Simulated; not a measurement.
# TaRu: a response run at many settings, part 2 of 3

This session takes TaRu and sets out to relax to small forces and stress and vary one setting at a time.

DFT PBEsol, scalar-relativistic, plane waves, PAW. The steps go on from the part before.

## 4. The reference run: elastic constants

Input file input.yaml:

```yaml
crystal:
  lattice:
    - [3.0280813922, 0.0, 0.0]
    - [0.0, 3.0280813922, 0.0]
    - [0.0, 0.0, 3.3815681474]
  atoms:
    - { symbol: Ta, position: [0.5, 0.5, 0.5] }
    - { symbol: Ru, position: [0.0, 0.0, 0.0] }
basis:
  ecutwfc: 420
kpoints:
  mp_grid: { grid: [14, 14, 12] }
hamiltonian:
  xc: pbesol
scf:
  occupations: { method: fermi_dirac, width: 0.15 }
output:
  forces: true
  stress: true
  eigenvalues: true
elastic:
  mode: relaxed_ion
  stencil: two_point
```

Launch:

```sh
$ dft run input.yaml --threads 1 --pin off --max-ram 3072MiB --backend cpu --events-out ev --progress --plain --runs-dir out
```

The log of the run:

```text
Warning: RAYON_NUM_THREADS=1 ignored (pool sized by the plan → 1); use --threads N
band count auto-derived: 21 (N_el = 29.0; filled up to band 15; 19 by the electrons, moments and atoms)
Engine: dft, x86_64-unknown-linux-gnu
Pseudopotentials: kind: paw
Pseudopotential: Ta, paw, valence charge 13, recommended cutoff 420 eV (normal), Ta.paw
Pseudopotential: Ru, paw, valence charge 16, recommended cutoff 420 eV (normal), Ru.paw
Functional definition: PBEsol
  exchange = pbesol_x
  correlation = pbesol_c
Crystal: 2 atoms, lattice volume = 31.007 Å³
Basis set: ecut = 420 eV, 595 PW (Γ), exchange–correlation on 48×48×48 points (8 copies of the dense FFT grid, shifted against one another)
Bands: 21, of which v1, the nominal top of the filled ones, is band 15 counted from 1 (14 counted from 0)
Symmetry: 16 space group operations
Space group: P4/mmm (ITA 123), of the structure as read, at distance tolerance 3.1e-5 Å
k-points: 252 of 2352
Non-local potential: Ta, projectors of the file, l = 0: 3, l = 1: 2, l = 2: 2, l = 3: 1
Non-local potential: Ru, projectors of the file, l = 0: 3, l = 1: 2, l = 2: 2, l = 3: 1
PAW form: soft (Blöchl's): semilocal exchange-correlation on the pseudo side does not see the compensation charge
PAW frozen core: Ta, regenerated for the run's functional, and the local potential with it (the file was generated under x = pbe(κ = 0.804, μ = 0.2195149727645171), c = pbe(β = 0.06672455060314922))
PAW frozen core: Ru, regenerated for the run's functional, and the local potential with it (the file was generated under x = pbe(κ = 0.804, μ = 0.2195149727645171), c = pbe(β = 0.06672455060314922))
PAW one-centre angular grid: Ta, 590 points (default); XC on 64 Gauss nodes
PAW one-centre angular grid: Ru, 590 points (default); XC on 64 Gauss nodes
Initial density: superposition of atomic densities (neutral atoms: chi_scale 0, normalization atom), corrected by the library's trained network
Initial wavefunctions: pseudopotential atomic-orbital guess
Functional: x = pbesol(κ = 0.804, μ = 0.12345679012345678), c = pbesol(β = 0.046)
SCF iter   1: F=—  HF=-15623.663008 eV  |F-HF|=—  |Δ(HF+E_count)|=         —  Δρ=9.78e-3  dr2=3.64e-2  ethr=1.77e-3  ⟨swp⟩=5.0  Hψ=24587  notcnv=0
preconditioner: auto → none  [metal: Δε(μ)=0.017 eV  Ē_g=7.680 eV  σ=0.150 eV  W_gap=0.03  n_scr=6 (ndim 8)  ℏωp=24.0 eV  f_vac=0.000  D(μ)=1.88/eV (n_scr^D=18)  sad-step TF]
SCF iter   2: F=—  HF=-15623.659406 eV  |F-HF|=—  |Δ(HF+E_count)|=   3.60e-3  Δρ=5.53e-3  dr2=1.35e-2  ethr=1.25e-4  ⟨swp⟩=1.4  Hψ=7414  notcnv=0
SCF iter   3: F=—  HF=-15623.657630 eV  |F-HF|=—  |Δ(HF+E_count)|=   1.78e-3  Δρ=8.28e-4  dr2=2.77e-4  ethr=4.67e-5  ⟨swp⟩=1.0  Hψ=5305  notcnv=0
SCF iter   4: F=—  HF=-15623.657561 eV  |F-HF|=—  |Δ(HF+E_count)|=   6.86e-5  Δρ=1.10e-4  dr2=2.20e-6  ethr=9.56e-7  ⟨swp⟩=1.8  Hψ=6408  notcnv=0
SCF iter   5: F=—  HF=-15623.657580 eV  |F-HF|=—  |Δ(HF+E_count)|=   1.84e-5  Δρ=3.99e-5  dr2=6.44e-7  ethr=7.60e-9  ⟨swp⟩=2.1  Hψ=8541  notcnv=0
SCF iter   6: F=—  HF=-15623.657580 eV  |F-HF|=—  |Δ(HF+E_count)|=   1.76e-7  Δρ=9.01e-6  dr2=2.51e-8  ethr=2.22e-9  ⟨swp⟩=2.3  Hψ=6865  notcnv=0
SCF iter   7: F=—  HF=-15623.657580 eV  |F-HF|=—  |Δ(HF+E_count)|=   5.04e-9  Δρ=1.17e-6  dr2=3.22e-10  ethr=8.67e-11  ⟨swp⟩=2.2  Hψ=8076  notcnv=0
SCF iter   8: F=—  HF=-15623.657580 eV  |F-HF|=—  |Δ(HF+E_count)|=  4.37e-11  Δρ=3.75e-7  dr2=5.76e-11  ethr=1.11e-12  ⟨swp⟩=2.4  Hψ=8475  notcnv=0
SCF iter   9: F=-15623.657580 eV  HF=-15623.657580 eV  |F-HF|=0.00e0  |Δ(HF+E_count)|=  3.64e-12  Δρ=2.03e-8  dr2=7.05e-14  ethr=1.00e-12  ⟨swp⟩=3.9  Hψ=21139  notcnv=0
SCF 1 converged in 9 iterations: F = -15623.657580 eV  dr2 = 7.05e-14
Crystal: 2 atoms, lattice volume = 30.945 Å³
Symmetry: 8 space group operations
k-points: 448 of 2352
Initial density: handed on by an earlier stage of this run
Initial wavefunctions: those handed on with the density
iter 1 solved again at ethr=6.16e-7 eV; its pass at ethr=3.10e-3 eV (dr2=1.79e-4 eV) is discarded
SCF iter   1: F=—  HF=-15623.657429 eV  |F-HF|=—  |Δ(HF+E_count)|=         —  Δρ=6.09e-4  dr2=1.79e-4  ethr=6.16e-7  ⟨swp⟩=2.0  Hψ=45501  notcnv=0  defer=1
preconditioner: auto → none  [metal: Δε(μ)=0.002 eV  Ē_g=7.703 eV  σ=0.150 eV  W_gap=0.00  n_scr=6 (ndim 8)  ℏωp=24.1 eV  f_vac=0.000  D(μ)=1.86/eV (n_scr^D=18)]
SCF iter   2: F=—  HF=-15623.657410 eV  |F-HF|=—  |Δ(HF+E_count)|=   1.90e-5  Δρ=2.37e-4  dr2=2.86e-5  ethr=6.16e-7  ⟨swp⟩=1.0  Hψ=9407  notcnv=0  defer=1
SCF iter   3: F=—  HF=-15623.657425 eV  |F-HF|=—  |Δ(HF+E_count)|=   1.48e-5  Δρ=5.53e-5  dr2=1.35e-6  ethr=9.85e-8  ⟨swp⟩=1.0  Hψ=9410  notcnv=0  defer=1
SCF iter   4: F=—  HF=-15623.657425 eV  |F-HF|=—  |Δ(HF+E_count)|=   3.59e-7  Δρ=1.03e-5  dr2=2.10e-8  ethr=4.66e-9  ⟨swp⟩=2.3  Hψ=11813  notcnv=0  defer=1
SCF iter   5: F=—  HF=-15623.657425 eV  |F-HF|=—  |Δ(HF+E_count)|=   7.41e-9  Δρ=2.73e-6  dr2=8.31e-10  ethr=7.24e-11  ⟨swp⟩=2.0  Hψ=16303  notcnv=0  defer=1
SCF iter   6: F=—  HF=-15623.657425 eV  |F-HF|=—  |Δ(HF+E_count)|=  5.82e-11  Δρ=3.71e-7  dr2=2.22e-11  ethr=2.87e-12  ⟨swp⟩=2.1  Hψ=15863  notcnv=0  defer=1
SCF iter   7: F=—  HF=-15623.657425 eV  |F-HF|=—  |Δ(HF+E_count)|=  7.28e-12  Δρ=9.29e-8  dr2=1.76e-12  ethr=7.64e-14 (applied; sched 1.00e-12)  ⟨swp⟩=2.4  Hψ=14563  notcnv=0  defer=1
SCF iter   8: F=-15623.657425 eV  HF=-15623.657425 eV  |F-HF|=3.64e-12  |Δ(HF+E_count)|=  3.64e-12  Δρ=1.48e-8  dr2=5.10e-14  ethr=1.00e-12  ⟨swp⟩=3.0  Hψ=37252  notcnv=0
SCF 2 converged in 8 iterations: F = -15623.657425 eV  dr2 = 5.10e-14
Crystal: 2 atoms, lattice volume = 31.069 Å³
iter 1 solved again at ethr=3.17e-11 eV; its pass at ethr=3.10e-3 eV (dr2=9.19e-9 eV) is discarded
SCF iter   1: F=—  HF=-15623.657409 eV  |F-HF|=—  |Δ(HF+E_count)|=         —  Δρ=8.10e-6  dr2=9.18e-9  ethr=3.17e-11  ⟨swp⟩=2.9  Hψ=50168  notcnv=0
preconditioner: auto → none  [metal: Δε(μ)=0.001 eV  Ē_g=7.670 eV  σ=0.150 eV  W_gap=0.00  n_scr=6 (ndim 8)  ℏωp=24.0 eV  f_vac=0.000  D(μ)=1.87/eV (n_scr^D=18)]
SCF iter   2: F=—  HF=-15623.657428 eV  |F-HF|=—  |Δ(HF+E_count)|=   1.88e-5  Δρ=2.74e-6  dr2=1.10e-9  ethr=3.17e-11  ⟨swp⟩=2.0  Hψ=13912  notcnv=0
SCF iter   3: F=—  HF=-15623.657428 eV  |F-HF|=—  |Δ(HF+E_count)|=  1.82e-10  Δρ=6.10e-7  dr2=5.26e-11  ethr=3.81e-12  ⟨swp⟩=1.1  Hψ=9435  notcnv=0
SCF iter   4: F=—  HF=-15623.657428 eV  |F-HF|=—  |Δ(HF+E_count)|=    0.00e0  Δρ=8.33e-8  dr2=2.66e-12  ethr=1.81e-13 (applied; sched 1.00e-12)  ⟨swp⟩=1.7  Hψ=10832  notcnv=0  defer=1
SCF iter   5: F=-15623.657428 eV  HF=-15623.657428 eV  |F-HF|=5.46e-12  |Δ(HF+E_count)|=  5.46e-12  Δρ=1.81e-8  dr2=7.26e-14  ethr=1.00e-12  ⟨swp⟩=3.1  Hψ=36104  notcnv=0
SCF 3 converged in 5 iterations: F = -15623.657428 eV  dr2 = 7.26e-14
iter 1 solved again at ethr=8.29e-7 eV; its pass at ethr=3.10e-3 eV (dr2=2.41e-4 eV) is discarded
SCF iter   1: F=—  HF=-15623.657448 eV  |F-HF|=—  |Δ(HF+E_count)|=         —  Δρ=6.53e-4  dr2=2.31e-4  ethr=8.29e-7  ⟨swp⟩=2.0  Hψ=25532  notcnv=0
preconditioner: auto → none  [metal: Δε(μ)=0.011 eV  Ē_g=7.703 eV  σ=0.150 eV  W_gap=0.02  n_scr=6 (ndim 8)  ℏωp=24.1 eV  f_vac=0.000  D(μ)=1.86/eV (n_scr^D=18)]
SCF iter   2: F=—  HF=-15623.657426 eV  |F-HF|=—  |Δ(HF+E_count)|=   2.24e-5  Δρ=2.56e-4  dr2=3.73e-5  ethr=7.98e-7  ⟨swp⟩=1.0  Hψ=5291  notcnv=0
SCF iter   3: F=—  HF=-15623.657438 eV  |F-HF|=—  |Δ(HF+E_count)|=   1.25e-5  Δρ=6.48e-5  dr2=1.87e-6  ethr=1.29e-7  ⟨swp⟩=1.0  Hψ=5294  notcnv=0
SCF iter   4: F=—  HF=-15623.657438 eV  |F-HF|=—  |Δ(HF+E_count)|=   4.67e-7  Δρ=1.29e-5  dr2=3.44e-8  ethr=6.46e-9  ⟨swp⟩=2.3  Hψ=7514  notcnv=0
SCF iter   5: F=—  HF=-15623.657438 eV  |F-HF|=—  |Δ(HF+E_count)|=   9.30e-9  Δρ=2.38e-6  dr2=1.64e-9  ethr=1.19e-10  ⟨swp⟩=2.1  Hψ=8585  notcnv=0
SCF iter   6: F=—  HF=-15623.657438 eV  |F-HF|=—  |Δ(HF+E_count)|=  2.73e-10  Δρ=3.85e-7  dr2=2.53e-11  ethr=5.66e-12  ⟨swp⟩=1.6  Hψ=6263  notcnv=0
SCF iter   7: F=—  HF=-15623.657438 eV  |F-HF|=—  |Δ(HF+E_count)|=  5.46e-12  Δρ=4.18e-8  dr2=2.83e-13  ethr=8.73e-14 (applied; sched 1.00e-12)  ⟨swp⟩=2.1  Hψ=8578  notcnv=0  defer=1
SCF iter   8: F=-15623.657438 eV  HF=-15623.657438 eV  |F-HF|=1.82e-12  |Δ(HF+E_count)|=  5.46e-12  Δρ=9.59e-9  dr2=3.18e-14  ethr=1.00e-12  ⟨swp⟩=4.0  Hψ=17700  notcnv=0
SCF 4 converged in 8 iterations: F = -15623.657438 eV  dr2 = 3.18e-14
iter 1 solved again at ethr=2.64e-11 eV; its pass at ethr=3.10e-3 eV (dr2=7.64e-9 eV) is discarded
SCF iter   1: F=—  HF=-15623.657419 eV  |F-HF|=—  |Δ(HF+E_count)|=         —  Δρ=5.06e-6  dr2=8.18e-9  ethr=2.64e-11  ⟨swp⟩=2.8  Hψ=28011  notcnv=0
preconditioner: auto → none  [metal: Δε(μ)=0.007 eV  Ē_g=7.669 eV  σ=0.150 eV  W_gap=0.01  n_scr=6 (ndim 8)  ℏωp=24.0 eV  f_vac=0.000  D(μ)=1.86/eV (n_scr^D=18)]
SCF iter   2: F=—  HF=-15623.657439 eV  |F-HF|=—  |Δ(HF+E_count)|=   2.00e-5  Δρ=2.33e-6  dr2=1.96e-9  ethr=2.64e-11  ⟨swp⟩=2.0  Hψ=7681  notcnv=0
SCF iter   3: F=—  HF=-15623.657439 eV  |F-HF|=—  |Δ(HF+E_count)|=  2.02e-10  Δρ=3.64e-7  dr2=3.96e-11  ethr=6.76e-12  ⟨swp⟩=1.0  Hψ=5294  notcnv=0
SCF iter   4: F=—  HF=-15623.657439 eV  |F-HF|=—  |Δ(HF+E_count)|=  1.27e-11  Δρ=9.83e-8  dr2=1.51e-12  ethr=1.36e-13 (applied; sched 1.00e-12)  ⟨swp⟩=2.2  Hψ=7787  notcnv=0  defer=1
SCF iter   5: F=-15623.657439 eV  HF=-15623.657439 eV  |F-HF|=1.82e-12  |Δ(HF+E_count)|=  1.82e-12  Δρ=1.66e-8  dr2=8.95e-14  ethr=1.00e-12  ⟨swp⟩=4.2  Hψ=17863  notcnv=0
SCF 5 converged in 5 iterations: F = -15623.657439 eV  dr2 = 8.95e-14
Symmetry: 4 space group operations
k-points: 688 of 2352
iter 1 solved again at ethr=3.23e-8 eV; its pass at ethr=3.10e-3 eV (dr2=9.37e-6 eV) is discarded
SCF iter   1: F=—  HF=-15623.657534 eV  |F-HF|=—  |Δ(HF+E_count)|=         —  Δρ=2.41e-4  dr2=6.41e-6  ethr=3.23e-8  ⟨swp⟩=2.8  Hψ=72086  notcnv=0
preconditioner: auto → none  [metal: Δε(μ)=0.010 eV  Ē_g=7.688 eV  σ=0.150 eV  W_gap=0.02  n_scr=6 (ndim 8)  ℏωp=24.0 eV  f_vac=0.000  D(μ)=1.86/eV (n_scr^D=18)]
SCF iter   2: F=—  HF=-15623.657552 eV  |F-HF|=—  |Δ(HF+E_count)|=   1.76e-5  Δρ=1.01e-4  dr2=1.03e-6  ethr=2.21e-8  ⟨swp⟩=1.0  Hψ=14447  notcnv=0
SCF iter   3: F=—  HF=-15623.657551 eV  |F-HF|=—  |Δ(HF+E_count)|=   1.03e-6  Δρ=9.45e-6  dr2=8.25e-9  ethr=3.56e-9  ⟨swp⟩=1.0  Hψ=14447  notcnv=0
SCF iter   4: F=—  HF=-15623.657551 eV  |F-HF|=—  |Δ(HF+E_count)|=  6.06e-10  Δρ=5.79e-7  dr2=5.94e-11  ethr=2.84e-11  ⟨swp⟩=2.2  Hψ=21697  notcnv=0
SCF iter   5: F=—  HF=-15623.657551 eV  |F-HF|=—  |Δ(HF+E_count)|=  1.46e-11  Δρ=1.85e-7  dr2=2.51e-12  ethr=2.05e-13 (applied; sched 1.00e-12)  ⟨swp⟩=2.4  Hψ=25168  notcnv=0  defer=1
SCF iter   6: F=—  HF=-15623.657551 eV  |F-HF|=—  |Δ(HF+E_count)|=  3.64e-12  Δρ=3.11e-8  dr2=1.19e-13  ethr=8.66e-15 (applied; sched 1.00e-12)  ⟨swp⟩=2.6  Hψ=22944  notcnv=0  defer=1
SCF iter   7: F=-15623.657551 eV  HF=-15623.657551 eV  |F-HF|=0.00e0  |Δ(HF+E_count)|=    0.00e0  Δρ=6.83e-9  dr2=5.39e-15  ethr=1.00e-12  ⟨swp⟩=4.0  Hψ=45370  notcnv=0
SCF 6 converged in 7 iterations: F = -15623.657551 eV  dr2 = 5.39e-15
iter 1 solved again at ethr=6.20e-12 eV; its pass at ethr=3.10e-3 eV (dr2=1.80e-9 eV) is discarded
SCF iter   1: F=—  HF=-15623.657532 eV  |F-HF|=—  |Δ(HF+E_count)|=         —  Δρ=2.84e-6  dr2=1.69e-9  ethr=6.20e-12  ⟨swp⟩=2.6  Hψ=75007  notcnv=0
SCF iter   2: F=—  HF=-15623.657551 eV  |F-HF|=—  |Δ(HF+E_count)|=   1.88e-5  Δρ=8.38e-7  dr2=7.33e-11  ethr=5.84e-12  ⟨swp⟩=2.0  Hψ=23865  notcnv=0
SCF iter   3: F=—  HF=-15623.657551 eV  |F-HF|=—  |Δ(HF+E_count)|=  7.28e-12  Δρ=3.03e-7  dr2=6.92e-12  ethr=2.53e-13 (applied; sched 1.00e-12)  ⟨swp⟩=1.1  Hψ=14654  notcnv=0  defer=1
SCF iter   4: F=—  HF=-15623.657551 eV  |F-HF|=—  |Δ(HF+E_count)|=    0.00e0  Δρ=3.90e-8  dr2=1.79e-13  ethr=2.39e-14 (applied; sched 1.00e-12)  ⟨swp⟩=1.0  Hψ=14523  notcnv=0  defer=1
SCF iter   5: F=-15623.657551 eV  HF=-15623.657551 eV  |F-HF|=1.82e-12  |Δ(HF+E_count)|=  5.46e-12  Δρ=6.44e-9  dr2=7.98e-15  ethr=1.00e-12  ⟨swp⟩=4.0  Hψ=48034  notcnv=0
SCF 7 converged in 5 iterations: F = -15623.657551 eV  dr2 = 7.98e-15
k-points: 399 of 2352
iter 1 solved again at ethr=1.84e-8 eV; its pass at ethr=3.10e-3 eV (dr2=5.33e-6 eV) is discarded
SCF iter   1: F=—  HF=-15623.657534 eV  |F-HF|=—  |Δ(HF+E_count)|=         —  Δρ=1.88e-4  dr2=3.97e-6  ethr=1.84e-8  ⟨swp⟩=3.5  Hψ=43865  notcnv=0  defer=1
preconditioner: auto → none  [metal: Δε(μ)=0.005 eV  Ē_g=7.688 eV  σ=0.150 eV  W_gap=0.01  n_scr=6 (ndim 8)  ℏωp=24.0 eV  f_vac=0.000  D(μ)=1.86/eV (n_scr^D=18)]
SCF iter   2: F=—  HF=-15623.657554 eV  |F-HF|=—  |Δ(HF+E_count)|=   1.97e-5  Δρ=8.62e-5  dr2=7.47e-7  ethr=1.37e-8  ⟨swp⟩=1.0  Hψ=8378  notcnv=0  defer=1
SCF iter   3: F=—  HF=-15623.657552 eV  |F-HF|=—  |Δ(HF+E_count)|=   1.16e-6  Δρ=5.99e-6  dr2=3.03e-9  ethr=2.57e-9  ⟨swp⟩=1.0  Hψ=8391  notcnv=0  defer=1
SCF iter   4: F=—  HF=-15623.657552 eV  |F-HF|=—  |Δ(HF+E_count)|=   1.57e-9  Δρ=5.79e-7  dr2=4.16e-11  ethr=1.04e-11  ⟨swp⟩=2.3  Hψ=13923  notcnv=0  defer=1
SCF iter   5: F=—  HF=-15623.657552 eV  |F-HF|=—  |Δ(HF+E_count)|=  1.09e-11  Δρ=1.58e-7  dr2=2.19e-12  ethr=1.43e-13 (applied; sched 1.00e-12)  ⟨swp⟩=2.4  Hψ=14462  notcnv=0  defer=1
SCF iter   6: F=-15623.657552 eV  HF=-15623.657552 eV  |F-HF|=3.64e-12  |Δ(HF+E_count)|=  1.82e-12  Δρ=2.14e-8  dr2=7.69e-14  ethr=1.00e-12  ⟨swp⟩=3.0  Hψ=34088  notcnv=0
SCF 8 converged in 6 iterations: F = -15623.657552 eV  dr2 = 7.69e-14
iter 1 solved again at ethr=3.32e-12 eV; its pass at ethr=3.10e-3 eV (dr2=9.63e-10 eV) is discarded
SCF iter   1: F=—  HF=-15623.657534 eV  |F-HF|=—  |Δ(HF+E_count)|=         —  Δρ=2.54e-6  dr2=9.15e-10  ethr=3.32e-12  ⟨swp⟩=2.7  Hψ=43736  notcnv=0
SCF iter   2: F=—  HF=-15623.657552 eV  |F-HF|=—  |Δ(HF+E_count)|=   1.88e-5  Δρ=8.62e-7  dr2=5.04e-11  ethr=3.16e-12  ⟨swp⟩=2.0  Hψ=14314  notcnv=0
SCF iter   3: F=—  HF=-15623.657552 eV  |F-HF|=—  |Δ(HF+E_count)|=    0.00e0  Δρ=2.94e-7  dr2=5.06e-12  ethr=1.74e-13 (applied; sched 1.00e-12)  ⟨swp⟩=1.0  Hψ=8379  notcnv=0  defer=1
SCF iter   4: F=-15623.657552 eV  HF=-15623.657552 eV  |F-HF|=0.00e0  |Δ(HF+E_count)|=  3.64e-12  Δρ=2.71e-8  dr2=9.26e-14  ethr=1.00e-12  ⟨swp⟩=3.4  Hψ=32588  notcnv=0
SCF 9 converged in 4 iterations: F = -15623.657552 eV  dr2 = 9.26e-14
SCF converged after 9 iterations
Free energy (F): -15623.657580 eV
Harris-Foulkes:  -15623.657580 eV  (|F-HF|=0.00e0)
Internal energy: -15623.520757 eV  (E = F + TS)
E sigma→0 (E₀):  -15623.589168 eV
Entropy (-TS):   -0.136822 eV (-68.411 meV/atom)
Fermi energy:    21.713358 eV
--- Per-component energies (eV) ---
  E_band       = -162.186396
  E_kinetic    = 881.763805
  E_local      = -1897.498244  (includes V_loc(G=0)·N_el)
  E_nonlocal   = 362.199317
  E_hartree    = 636.335286
  E_xc         = -407.151739
  E_vxc        = -443.385492  (∫ρ·V_xc dr)
  E_paw        = -11672.185856  (= ΣΔE_a)
  E_vpaw       = -337.936292  (= ΣTr[D̂ρ^β])
  E_aug_tail   = -0.000067  (compensation charges beyond the density's cutoff)
  E_ewald      = -3527.450201
  E_core_change = 0.466942  (= ΣΔE_core)
  E_smearing   = -0.136822  (= −TS)
  E_closure    = 0.000000  (closes the sum)
  Σ components = -15623.657580   (vs F -15623.657580, Δ=0.00e0)
--- Forces (eV/Å), atoms counted from 1 ---
  atom   1  Ta     0.00000000    -0.00000000     0.00000000
  atom   2  Ru     0.00000000     0.00000000     0.00000000
  max |Σ_I F_I| component: 2.25e-29 eV/Å
--- Stress (GPa, compression-positive) ---
        0.000570       0.000000       0.000000
        0.000000       0.000570       0.000000
        0.000000       0.000000      -0.000686
  P = ⅓ Tr σ = 0.0002 GPa (0.002 kbar)
--- Band table (eV; the first three rows and the last of 252) ---
  k-point 0: bands = ["-51.1370", "-46.5302", "-21.1781", "-21.1096", "-21.1096", "-12.9730", "-12.8167", "-12.8167", "12.9663", "15.7256", "15.9737", "19.3267", "19.3267", "20.2564", "22.1568", "23.5981", "26.2115", "26.3293", "26.3293", "28.2526", "31.2307"]
  k-point 1: bands = ["-51.1366", "-46.5302", "-21.1804", "-21.1088", "-21.1088", "-12.9873", "-12.8176", "-12.8176", "13.1030", "15.8205", "16.0412", "19.3493", "19.3493", "20.2938", "21.9911", "23.5746", "25.9325", "25.9325", "26.1299", "27.8616", "31.7764"]
  k-point 2: bands = ["-51.1356", "-46.5301", "-21.1864", "-21.1066", "-21.1066", "-13.0262", "-12.8201", "-12.8201", "13.5010", "16.0850", "16.2412", "19.4186", "19.4186", "20.4004", "21.5356", "23.4699", "25.0786", "25.0786", "25.9047", "26.9380", "33.0717"]
  k-point 251: bands = ["-51.1047", "-46.4796", "-21.2567", "-21.2567", "-21.1815", "-13.2636", "-13.2636", "-13.0820", "17.8143", "18.2840", "18.2840", "18.4313", "19.1444", "19.1444", "21.3748", "22.0974", "25.5490", "27.0971", "29.4710", "30.6326", "31.4942"]
--- Elastic constants: 4 strain directions × 2 members + reference (group order 16) ---
  dense FFT box of the reference and of every strained cell: 24×24×24
  strains applied: 11, 33, 23, 12; error gains: componentwise 1.00 (the most a stress slope's error grows in a printed constant), spectral 1.41 (1 for all six strains in a standard setting)
  C = ∂σ_k/∂η_j (tension-positive GPa; Voigt order 11 22 33 23 13 12):
       398.110    198.084    222.950      0.000      0.000     -0.000
       198.084    398.110    222.950      0.000      0.000     -0.000
       222.923    222.923    364.925      0.000      0.000     -0.000
         0.000      0.000      0.000     76.315      0.000      0.000
         0.000      0.000      0.000      0.000     76.315      0.000
        -0.000     -0.000      0.000      0.000      0.000     72.501
  reference stress σ⁰ (GPa):     -0.001     -0.001      0.001     -0.000     -0.000     -0.000
  C* (energy form; C + prestress term) asymmetry max|C*_kj − C*_jk| = 2.669e-2 GPa — a small one proves nothing (zero by symmetry where the batch's group is 432, −43m or m−3m); a large one is finite-difference/SCF noise where every solve meets its electron count
  moduli (Voigt/Reuss/Hill, GPa): K = 272.12/272.08/272.10   G = 79.51/78.35/78.93   E = 215.91   ν = 0.368
  mechanically stable: yes (min eigenvalue of sym C = 72.50 GPa)
  strain η (Voigt 11):  stress-route row diagonal C_11 = 398.11 GPa, energy-path curvature d²(F+E_count+ΔE)/dδ²/Ω₀ = 398.12 GPa
         δ    σ_11 (GPa)             F (eV)   n_scf  n_hpsi   n_pw
    -2.000e-3      -0.8032      -15623.6574245       8  165994    624   relax 0 steps, max|allowed force component| 1.01e-28 eV/Å
     2.000e-3       0.7892      -15623.6574282       5  126343    624   relax 0 steps, max|allowed force component| 9.94e-29 eV/Å
  strain η (Voigt 33):  stress-route row diagonal C_33 = 364.93 GPa, energy-path curvature d²(F+E_count+ΔE)/dδ²/Ω₀ = 364.94 GPa
         δ    σ_33 (GPa)             F (eV)   n_scf  n_hpsi   n_pw
    -2.000e-3      -0.7312      -15623.6574378       8   88089    624   relax 0 steps, max|allowed force component| 1.24e-29 eV/Å
     2.000e-3       0.7285      -15623.6574394       5   69962    624   relax 0 steps, max|allowed force component| 1.26e-29 eV/Å
  strain η (Voigt 23):  stress-route row diagonal C_44 = 76.32 GPa, energy-path curvature d²(F+E_count+ΔE)/dδ²/Ω₀ = 76.29 GPa
         δ    σ_23 (GPa)             F (eV)   n_scf  n_hpsi   n_pw
    -2.000e-3      -0.1526      -15623.6575507       7  225243    624   relax 0 steps, max|allowed force component| 0.00e0 eV/Å
     2.000e-3       0.1526      -15623.6575507       5  185205    624   relax 0 steps, max|allowed force component| 0.00e0 eV/Å
  strain η (Voigt 12):  stress-route row diagonal C_66 = 72.50 GPa, energy-path curvature d²(F+E_count+ΔE)/dδ²/Ω₀ = 72.49 GPa
         δ    σ_12 (GPa)             F (eV)   n_scf  n_hpsi   n_pw
    -2.000e-3      -0.1450      -15623.6575525       6  128381    624   relax 0 steps, max|allowed force component| 1.38e-29 eV/Å
     2.000e-3       0.1450      -15623.6575525       4  104273    624   relax 0 steps, max|allowed force component| 1.42e-29 eV/Å
```

Wall time 1.8 min (1 thread of Intel Xeon Platinum 8375C at 2.90GHz (Ice Lake), shared host); peak memory 0.73 GiB.

What follows for a polycrystal (Hill averages; density 15.103 g/cm³):

| quantity | value |
| --- | --- |
| bulk modulus B | 272.1 GPa |
| shear modulus G | 78.9 GPa |
| B/G | 3.45 |
| universal anisotropy index | 0.07 |
| sound speeds v_l, v_t | 4998, 2286 m/s |
| Debye temperature Θ | 308 K |

Young's modulus by Cartesian direction:

| direction | E (GPa) |
| --- | --- |
| (1, 0, 0) | 247 |
| (0, 1, 0) | 247 |
| (0, 0, 1) | 198 |
| (1, 1, 0) | 200 |
| (1, 0, 1) | 217 |
| (0, 1, 1) | 217 |
| (1, 1, 1) | 206 |

## 5. Changed: strain amplitude 0.15

Changes to input.yaml since step 4:

```diff
@@ -16,2 +16,3 @@
   occupations: { method: fermi_dirac, width: 0.15 }
+  max_iter: 90
 output:
@@ -23 +24,2 @@
   stencil: two_point
+  amplitude: 0.15
```

Launch:

```sh
$ dft run input.yaml --threads 1 --pin off --max-ram 3072MiB --backend cpu --events-out ev --progress --plain --runs-dir out
```

The log of the run:

```text
Error: invalid value for `elastic.amplitude`: must be finite and in (0, 0.1); got 0.15
```

It took 0.03 s on 1 thread of Intel Xeon Platinum 8375C at 2.90GHz (Ice Lake), shared host; peak memory 0.042 GiB.

The program refused the input.

## 6. The same with Berry-phase polarisation added

Changes to input.yaml since step 5:

```diff
@@ -16,3 +16,2 @@
   occupations: { method: fermi_dirac, width: 0.15 }
-  max_iter: 90
 output:
@@ -21,2 +20,3 @@
   eigenvalues: true
+  polarization: {}
 elastic:
@@ -24,2 +24 @@
   stencil: two_point
-  amplitude: 0.15
```

Launch:

```sh
$ dft run input.yaml --threads 1 --pin off --max-ram 3072MiB --backend cpu --events-out ev --progress --plain --runs-dir out
```

The log of the run:

```text
Error: output.polarization with scf.occupations: <smearing|tetrahedron|explicit> — the Berry phase is that of a manifold of filled bands, the same in number at every k-point — a smearing, tetrahedron or explicit fill defines no such manifold; use scf.occupations.method: fixed on an insulating deck
```

Wall time 0.03 s (1 thread of Intel Xeon Platinum 8375C at 2.90GHz (Ice Lake), shared host); peak memory 0.042 GiB.

The program refused the input.

(Continued in part 3 of 3.)
